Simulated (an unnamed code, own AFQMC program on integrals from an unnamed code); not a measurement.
# Ni+ (doublet): quantum Monte Carlo beside coupled cluster, def2-TZVPP

Aim: compute Ni+ (doublet) with auxiliary-field quantum Monte Carlo on the same integrals as coupled cluster, and set the energies side by side.

Method: def2-TZVPP, frozen cores; program: unnamed code, Gaussian basis, and an in-house AFQMC program on its integrals; all values are calculated.

To be run: PBE (unrestricted); r2SCAN (unrestricted); CCSD(T) on UHF; PBE0 (unrestricted); B3LYP (unrestricted); wB97M-V (unrestricted); B2PLYP (unrestricted); CCSDT(Q) on UHF; Phaseless AFQMC, CISD trial on UHF.

## Step 1: The atom

A free atom, in its lowest state of this spin that the program finds.

1 atom, charge 1, spin multiplicity 2.

## Step 2: PBE (unrestricted)

File in.yaml:

```yaml
crystal:
  periodic: [false, false, false]
  atoms:
    - {symbol: Ni, position_ang: [0.000000, 0.000000, 0.000000]}
basis:
  gaussian: {orbitals: def2-TZVPP}
total_charge: 1
magnetization: {spin_polarized: true, initial_magnetization: 1}
hamiltonian: {xc: {name: PBE}}
output: {orbitals: {seedname: orbitals}}
```

On the command line:

```
dft run in.yaml --threads 1 --pin off --events-out ev --progress --plain --max-ram 5632MiB --backend cpu
```

The program printed:

```text
Functional definition: PBE
  name "PBE"
  cite "Perdew, Burke & Ernzerhof, Phys. Rev. Lett. 77, 3865 (1996) doi:10.1103/PhysRevLett.77.3865"
  parent pbe
  parameter kappa = 0.804
  parameter beta = 0.06672455060314922
  exchange = pbe_x(kappa = kappa, mu = beta*pi^2/3)
  correlation = pbe_c(beta = beta)
483 factors; their error is unknown
mean field evaluation 1: about -40992.5631 eV, gradient 1.5e2 eV
mean field evaluation 2: about -40399.0423 eV, gradient 3.8e2 eV
mean field evaluation 4: about -41027.1047 eV, gradient 2.6e1 eV
mean field evaluation 8: about -41027.8349 eV, gradient 8.0e-1 eV
mean field evaluation 16: about -41027.8196 eV, gradient 7.8e-3 eV
mean field evaluation 32: about -41027.5617 eV, gradient 1.5e1 eV
mean field evaluation 64: about -41027.8008 eV, gradient 1.9e-1 eV
mean field evaluation 96: about -41021.6248 eV, gradient 4.3e1 eV
mean field evaluation 128: about -41027.8196 eV, gradient 2.0e-3 eV
mean field evaluation 160: about -41025.6218 eV, gradient 7.9e0 eV
mean field evaluation 192: about -41027.5619 eV, gradient 1.5e1 eV
mean field evaluation 224: about -41027.8196 eV, gradient 1.3e-3 eV
mean field evaluation 256: about -41018.5057 eV, gradient 1.3e1 eV
mean field evaluation 288: about -41027.1908 eV, gradient 3.4e0 eV
mean field evaluation 320: about -41027.8196 eV, gradient 6.7e-6 eV
mean field -41027.81961378 eV, -1507.7445611514 hartree, gradient 6.7e-6 eV, S^2 0.750712; 21 other end points of the search recorded, 0 dependent functions left out
reference -41027.81963878 eV, -1507.7445620702 hartree; 14, 13 occupied and 50, 51 virtual orbitals, 483 factors
Total energy: -41027.81963878 eV, -1507.7445620702 hartree
```

Run time: 12 s. Hardware: 1 thread of AMD EPYC 7R13 (Zen 3), shared host; peak memory 1.6 GiB.

From the report: ⟨S²⟩ of the determinant 0.751 (pure doublet: 0.75).

## Step 3: r2SCAN (unrestricted)

in.yaml, as its differences from that of step 2:

```diff
@@ -8,3 +8,2 @@
 magnetization: {spin_polarized: true, initial_magnetization: 1}
-hamiltonian: {xc: {name: PBE}}
-output: {orbitals: {seedname: orbitals}}
+hamiltonian: {xc: {name: r2SCAN}}
```

The command is unchanged.

The program printed, shortened:

```text
Functional definition: r2SCAN
  name "r2SCAN"
  cite "Furness, Kaplan, Ning, Perdew & Sun, J. Phys. Chem. Lett. 11, 8208 (2020) doi:10.1021/acs.jpclett.0c02405"
  cite "Furness, Kaplan, Ning, Perdew & Sun, J. Phys. Chem. Lett. 11, 9248 (2020) doi:10.1021/acs.jpclett.0c03077"
  parent r2scan
[...]
483 factors; their error is unknown
[...]
mean field -41033.81852156 eV, -1507.9650169462 hartree, gradient 3.2e-6 eV, S^2 0.751131; 12 other end points of the search recorded, 0 dependent functions left out
reference -41033.81853049 eV, -1507.9650172745 hartree; 14, 13 occupied and 50, 51 virtual orbitals, 483 factors
Total energy: -41033.81853049 eV, -1507.9650172745 hartree
```

Run time: 20 s. Hardware: 1 thread of AMD EPYC 7R13 (Zen 3), shared host; peak memory 1.6 GiB.

From the report: ⟨S²⟩ of the determinant 0.751 (pure doublet: 0.75).

## Step 4: CCSD(T) on UHF

in.yaml, as its differences from that of step 3:

```diff
@@ -8,2 +8,2 @@
 magnetization: {spin_polarized: true, initial_magnetization: 1}
-hamiltonian: {xc: {name: r2SCAN}}
+correlation: {method: ccsd_t, electrons: outside_noble_gas, hamiltonian_folder: ham}
```

On the command line:

```
dft run in.yaml --threads 1 --pin off --events-out ev --progress --plain --max-ram 16896MiB --backend cuda --devices 0, --max-vram 18GiB
```

The program printed, shortened:

```text
Functional definition: HF
  name "HF"
  cite "Fock, Z. Phys. 61, 126 (1930) doi:10.1007/BF01340294"
  parent pbe
[...]
448 factors; integrals over basis functions are off by at most 2.2e-4 eV
[...]
mean field -40996.02768998 eV, -1506.5762295012 hartree, gradient 6.1e-7 eV, S^2 1.755942; 19 other end points of the search recorded, 0 dependent functions left out
determinant -40996.02768998 eV, -1506.5762295012 hartree, with singles and doubles -41003.26929380 eV, -1506.8423535331 hartree
determinant -40995.71751118 eV, -1506.5648306404 hartree, with singles and doubles -41004.72525375 eV, -1506.8958590743 hartree
determinant -40995.71710698 eV, -1506.5648157866 hartree, with singles and doubles -41004.72506631 eV, -1506.8958521860 hartree
determinant -40995.56620556 eV, -1506.5592702615 hartree, with singles and doubles -41002.99742154 eV, -1506.8323624117 hartree
[...]
determinant -40996.02768998 eV, -1506.5762295012 hartree, with singles and doubles -41003.22620574 eV, -1506.8407700760 hartree
determinant -40995.71751118 eV, -1506.5648306404 hartree, with singles and doubles -41004.61239387 eV, -1506.8917115502 hartree
determinant -40995.71710698 eV, -1506.5648157866 hartree, with singles and doubles -41004.61275276 eV, -1506.8917247392 hartree
[...]
9 core orbitals not correlated: weight in the atoms' cores, before any rotation towards them, 1.000 or more for the frozen orbitals, at most 0.000 for the correlated occupied ones
reference -40995.71710419 eV, -1506.5648156840 hartree; 5, 4 occupied and 50, 51 virtual orbitals, 448 factors
second order -9.90270340 eV of doubles, -0.00000000 eV of singles
cycle   1  -8.54888545 eV  change     1.4e0 eV  update   9.2e-2
[...]
cycle  11  -8.89565087 eV  change    3.1e-6 eV  update   1.1e-5
perturbative correction -0.29645386 eV, -0.0108944784 hartree
Total energy: -41004.90920892 eV, -1506.9026193022 hartree
```

Run time: 37 s. Hardware: 1 × NVIDIA H100 80GB HBM3 with 1 thread of AMD EPYC 7R13 (Zen 3), shared host; peak host memory 1.6 GiB.

From the report: ⟨S²⟩ of the determinant 0.752 (pure doublet: 0.75); correlation -9.1921 eV; T1 0.013; largest double amplitude 0.02.

This run also writes the integrals to the folder ham.

## Step 5: PBE0 (unrestricted)

in.yaml, as its differences from that of step 4:

```diff
@@ -8,2 +8,3 @@
 magnetization: {spin_polarized: true, initial_magnetization: 1}
-correlation: {method: ccsd_t, electrons: outside_noble_gas, hamiltonian_folder: ham}
+hamiltonian: {xc: {name: PBE0}}
+output: {orbitals: {seedname: orbitals}}
```

On the command line:

```
dft run in.yaml --threads 1 --pin off --events-out ev --progress --plain --max-ram 5632MiB --backend cpu
```

The program printed, shortened:

```text
Functional definition: PBE0
  name "PBE0"
  cite "Adamo & Barone, J. Chem. Phys. 110, 6158 (1999) doi:10.1063/1.478522"
  cite "Perdew, Burke & Ernzerhof, Phys. Rev. Lett. 77, 3865 (1996) doi:10.1103/PhysRevLett.77.3865"
  parent pbe
[...]
560 factors; their error is unknown
[...]
mean field -41028.23944783 eV, -1507.7599897683 hartree, gradient 6.3e-6 eV, S^2 0.750957; 14 other end points of the search recorded, 0 dependent functions left out
reference -41028.23946599 eV, -1507.7599904354 hartree; 14, 13 occupied and 50, 51 virtual orbitals, 560 factors
Total energy: -41028.23946599 eV, -1507.7599904354 hartree
```

It took 9 s on 1 thread of AMD EPYC 7R13 (Zen 3), shared host; peak memory 1.6 GiB.

From the report: ⟨S²⟩ of the determinant 0.751 (pure doublet: 0.75).

## Step 6: B3LYP (unrestricted)

in.yaml, as its differences from that of step 5:

```diff
@@ -8,3 +8,2 @@
 magnetization: {spin_polarized: true, initial_magnetization: 1}
-hamiltonian: {xc: {name: PBE0}}
-output: {orbitals: {seedname: orbitals}}
+hamiltonian: {xc: {name: B3LYP}}
```

Launched as before.

The program printed, shortened:

```text
Functional definition: B3LYP
  name "B3LYP"
  cite "Stephens, Devlin, Chabalowski & Frisch, J. Phys. Chem. 98, 11623 (1994) doi:10.1021/j100096a001"
  cite "Becke, Phys. Rev. A 38, 3098 (1988) doi:10.1103/PhysRevA.38.3098"
  cite "Lee, Yang & Parr, Phys. Rev. B 37, 785 (1988) doi:10.1103/PhysRevB.37.785"
  cite "Vosko, Wilk & Nusair, Can. J. Phys. 58, 1200 (1980) doi:10.1139/p80-159"
[...]
530 factors; their error is unknown
[...]
mean field -41035.83259257 eV, -1508.0390326906 hartree, gradient 4.7e-6 eV, S^2 0.750970; 7 other end points of the search recorded, 0 dependent functions left out
reference -41035.83274295 eV, -1508.0390382169 hartree; 14, 13 occupied and 50, 51 virtual orbitals, 530 factors
Total energy: -41035.83274295 eV, -1508.0390382169 hartree
```

Wall time 7 s (1 thread of AMD EPYC 7R13 (Zen 3), shared host); peak memory 1.6 GiB.

From the report: ⟨S²⟩ of the determinant 0.751 (pure doublet: 0.75).

## Step 7: wB97M-V (unrestricted)

in.yaml, as its differences from that of step 6:

```diff
@@ -8,2 +8,3 @@
 magnetization: {spin_polarized: true, initial_magnetization: 1}
-hamiltonian: {xc: {name: B3LYP}}
+hamiltonian: {xc: {name: wB97M-V}}
+output: {orbitals: {seedname: orbitals}}
```

Launched as before.

The program printed, shortened:

```text
Functional definition: wB97M-V
  name "wB97M-V"
  cite "Mardirossian & Head-Gordon, J. Chem. Phys. 144, 214110 (2016) doi:10.1063/1.4952647"
  cite "Becke, J. Chem. Phys. 107, 8554 (1997) doi:10.1063/1.475007"
  cite "Vydrov & Van Voorhis, J. Chem. Phys. 133, 244103 (2010) doi:10.1063/1.3521275"
  # Of w^i u^j: cxij and so on, Table III.
[...]
  gx(w, u) = 1 - cx + cx01*u + cx10*w
  gss(w, u) = css00 + css04*u^4 + css10*w + css20*w^2 + css43*w^4*u^3
  gos(w, u) = cos00 + cos10*w + (cos20 + cos21*u)*w^2 + (cos60 + cos61*u)*w^6
[...]
      + integral(e_c_pw_mod_opposite_spin*gos(b97_w_opposite, b97_u_opposite)) + vv10(b, c)
530 factors; their error is unknown
63 factors; integrals over basis functions are off by at most 7.0e-5 eV
[...]
mean field -41032.59835907 eV, -1507.9201768016 hartree, gradient 8.9e-6 eV, S^2 0.754558; 3 other end points of the search recorded, 0 dependent functions left out
reference -41032.59838842 eV, -1507.9201778804 hartree; 14, 13 occupied and 50, 51 virtual orbitals, 530 factors
Total energy: -41032.59838842 eV, -1507.9201778804 hartree
```

Run time: 29 s. Hardware: 1 thread of AMD EPYC 7R13 (Zen 3), shared host; peak memory 1.6 GiB.

From the report: ⟨S²⟩ of the determinant 0.755 (pure doublet: 0.75).

## Step 8: B2PLYP (unrestricted)

in.yaml, as its differences from that of step 7:

```diff
@@ -8,3 +8,3 @@
 magnetization: {spin_polarized: true, initial_magnetization: 1}
-hamiltonian: {xc: {name: wB97M-V}}
-output: {orbitals: {seedname: orbitals}}
+hamiltonian: {xc: {name: B2PLYP}}
+correlation: {electrons: outside_noble_gas}
```

The command is unchanged.

The program printed, shortened:

```text
Functional definition: B2PLYP
  name "B2PLYP"
  cite "Grimme, J. Chem. Phys. 124, 034108 (2006) doi:10.1063/1.2148954"
  cite "Becke, Phys. Rev. A 38, 3098 (1988) doi:10.1103/PhysRevA.38.3098"
  cite "Lee, Yang & Parr, Phys. Rev. B 37, 785 (1988) doi:10.1103/PhysRevB.37.785"
[...]
448 factors; integrals over basis functions are off by at most 2.2e-4 eV
[...]
mean field -41024.00795316 eV, -1507.6044852074 hartree, gradient 1.6e-6 eV, S^2 0.751458; 8 other end points of the search recorded, 0 dependent functions left out
9 core orbitals not correlated: weight in the atoms' cores, before any rotation towards them, 1.000 or more for the frozen orbitals, at most 0.000 for the correlated occupied ones
reference -41024.00804517 eV, -1507.6044885884 hartree; 5, 4 occupied and 50, 51 virtual orbitals, 448 factors
second order -11.70399709 eV of doubles, -0.00000000 eV of singles
Total energy: -41027.16812438 eV, -1507.7206193576 hartree
```

Run time: 9 s. Hardware: 1 thread of AMD EPYC 7R13 (Zen 3), shared host; peak memory 1.6 GiB.

From the report: ⟨S²⟩ of the determinant 0.751 (pure doublet: 0.75).

## Step 9: CCSDT(Q) on UHF

in.yaml, as its differences from that of step 8:

```diff
@@ -8,3 +8,2 @@
 magnetization: {spin_polarized: true, initial_magnetization: 1}
-hamiltonian: {xc: {name: B2PLYP}}
-correlation: {electrons: outside_noble_gas}
+correlation: {method: ccsdt_q, electrons: outside_noble_gas}
```

On the command line:

```
dft run in.yaml --threads 1 --pin off --events-out ev --progress --plain --max-ram 16896MiB --backend cuda --devices 0, --max-vram 18GiB
```

The program printed, shortened:

```text
Functional definition: HF
  name "HF"
  cite "Fock, Z. Phys. 61, 126 (1930) doi:10.1007/BF01340294"
  parent pbe
[...]
708 factors; integrals over basis functions are off by at most 4.6e-8 eV
[...]
mean field -40996.02769439 eV, -1506.5762296633 hartree, gradient 1.3e-6 eV, S^2 1.755942; 21 other end points of the search recorded, 0 dependent functions left out
determinant -40996.02769439 eV, -1506.5762296633 hartree, with singles and doubles -41003.26929870 eV, -1506.8423537131 hartree
determinant -40995.71751099 eV, -1506.5648306336 hartree, with singles and doubles -41004.72512825 eV, -1506.8958544623 hartree
determinant -40995.71713604 eV, -1506.5648168542 hartree, with singles and doubles -41004.72538090 eV, -1506.8958637469 hartree
determinant -40995.71710680 eV, -1506.5648157798 hartree, with singles and doubles -41004.72490326 eV, -1506.8958461939 hartree
[...]
determinant -40995.71751099 eV, -1506.5648306336 hartree, with singles and doubles -41004.61240284 eV, -1506.8917118797 hartree
determinant -40995.71713604 eV, -1506.5648168542 hartree, with singles and doubles -41004.61273553 eV, -1506.8917241061 hartree
determinant -40995.71710680 eV, -1506.5648157798 hartree, with singles and doubles -41004.61276173 eV, -1506.8917250686 hartree
[...]
9 core orbitals not correlated: weight in the atoms' cores, before any rotation towards them, 1.000 or more for the frozen orbitals, at most 0.000 for the correlated occupied ones
reference -40995.71710401 eV, -1506.5648156772 hartree; 5, 4 occupied and 50, 51 virtual orbitals, 708 factors
second order -9.90272095 eV of doubles, -0.00000000 eV of singles
cycle   1  -8.54889302 eV  change     1.4e0 eV  update   1.0e-1
[...]
cycle  22  -9.17616753 eV  change    1.9e-7 eV  update   3.6e-7
perturbative correction -0.00151931 eV, -0.0000558334 hartree
Total energy: -41004.89479084 eV, -1506.9020894476 hartree
```

Wall time 53 s (1 × NVIDIA H100 80GB HBM3 with 1 thread of AMD EPYC 7R13 (Zen 3), shared host); peak host memory 1.6 GiB.

From the report: ⟨S²⟩ of the determinant 0.752 (pure doublet: 0.75); correlation -9.1777 eV; T1 0.011; largest double amplitude 0.02.

## Step 10: Phaseless AFQMC, CISD trial on UHF

It reads the integrals that the CCSD(T) run on this determinant wrote.

On the command line:

```
afqmc ham --method phaseless --trial cisd --walkers 3200 --populations 20 --least-time 60 --time-step 0.005 --steps-per-block 50 --equilibration-blocks 40 --max-blocks 4000 --target-error 0.00018 --factor-cut 1e-05 --start spin_pure --seed 8897 --release-times 0.24,0.51,0.99,1.62,2.4 --release-step 0.03 --release-every 3 --taylor-order 6
```

The program printed:

```text
orbitals 55  electrons 5 4  factors 428 of 448
reference energy -1506.56481568 Eh
CCSD correlation -0.32690926 Eh in 13 cycles, weight of the determinant in the CISD state 0.9502
energy of the start -1506.891701 Eh
 block  time / (1/Eh)  mean weight  energy / Eh
     1     0.250  0.9999  -1506.894981
     2     0.500  0.9997  -1506.898928
     3     0.750  0.9998  -1506.900495
     4     1.000  0.9995  -1506.899888
     5     1.250  1.0004  -1506.901655
     6     1.500  1.0005  -1506.902355
     7     1.750  1.0004  -1506.902692
     8     2.000  1.0001  -1506.901607
     9     2.250  1.0001  -1506.902511
    10     2.500  1.0001  -1506.901404
    13     3.250  0.9998  -1506.902543
    17     4.250  0.9996  -1506.902081
    21     5.250  1.0005  -1506.902190
    25     6.250  0.9990  -1506.901693
    29     7.250  1.0001  -1506.902726
    33     8.250  1.0001  -1506.902541
    37     9.250  1.0002  -1506.901411
    41    10.250  0.9989  -1506.901224
    45    11.250  0.9998  -1506.902043
    49    12.250  1.0003  -1506.900551
    53    13.250  1.0004  -1506.901540
    57    14.250  1.0002  -1506.901625
    61    15.250  0.9999  -1506.899175
    65    16.250  1.0002  -1506.901781
    69    17.250  1.0005  -1506.902691
    73    18.250  1.0007  -1506.903426
    77    19.250  1.0003  -1506.901180
    81    20.250  0.9999  -1506.901560
    85    21.250  1.0007  -1506.904126
    89    22.250  1.0000  -1506.903163
    93    23.250  0.9999  -1506.901726
    97    24.250  0.9994  -1506.903080
   101    25.250  0.9997  -1506.900573
   105    26.250  0.9996  -1506.902567
   109    27.250  0.9999  -1506.900146
   113    28.250  1.0003  -1506.900552
   117    29.250  0.9994  -1506.902053
   121    30.250  0.9990  -1506.899779
   125    31.250  1.0000  -1506.901204
   129    32.250  1.0005  -1506.902286
   133    33.250  0.9997  -1506.902498
   137    34.250  0.9994  -1506.900699
   141    35.250  0.9995  -1506.902543
   145    36.250  0.9991  -1506.899980
   149    37.250  1.0003  -1506.900922
   153    38.250  0.9997  -1506.900772
   157    39.250  0.9997  -1506.903773
   161    40.250  1.0002  -1506.901945
   165    41.250  1.0005  -1506.901955
   169    42.250  1.0000  -1506.902100
   173    43.250  0.9993  -1506.902311
   177    44.250  1.0002  -1506.903888
   181    45.250  0.9995  -1506.901428
   185    46.250  1.0002  -1506.901071
   189    47.250  1.0002  -1506.900580
   193    48.250  1.0006  -1506.903253
error from the spread of 20 populations
released: time / (1/Eh)  energy / Eh  error  mean overlap
  0.24  -1506.901983  0.000212  0.9953
  0.51  -1506.902221  0.000171  0.9903
  0.99  -1506.902108  0.000203  0.9895
  1.62  -1506.902262  0.000399  0.9849
  2.40  -1506.902701  0.000474  0.9697
energy -1506.901613 +/- 0.000168 Eh
```

Energy -41004.8818 ± 0.0046 eV. Caveats: constraint bias not in the error.

## Step 11: AFQMC on the ladder

On the UHF determinant, counted from CCSDT(Q) (a yardstick, not exact):

```csv
level,energy (eV),from CCSDT(Q) (kJ/mol),statistical error (kJ/mol)
HF,-40995.7171,+885.5,
MP2,-41005.6198,-70.0,
CCSD,-41004.6128,+27.2,
CCSD(T),-41004.9092,-1.4,
CCSDT(Q),-41004.8948,0.0,
"Phaseless AFQMC, CISD trial, step 0.005, 3200 walkers",-41004.8818,+1.2,0.4
```

The functionals' totals stand on their own zeros and serve differences with other points: PBE -41027.820 eV; r2SCAN -41033.819 eV; PBE0 -41028.239 eV; B3LYP -41035.833 eV; wB97M-V -41032.598 eV; B2PLYP -41027.168 eV.

## Step 12: Outcome

```
                                        quantity              value
                    CCSD(T) on UHF from CCSDT(Q)        -1.4 kJ/mol
Phaseless AFQMC, CISD trial on UHF from CCSDT(Q)  +1.2 ± 0.4 kJ/mol
```

On UHF the phaseless walk with the CISD trial lies +1.2 kJ/mol from CCSDT(Q), within three error bars. Error bars are statistical and leave out the constraint, the time step and what remains of the start.
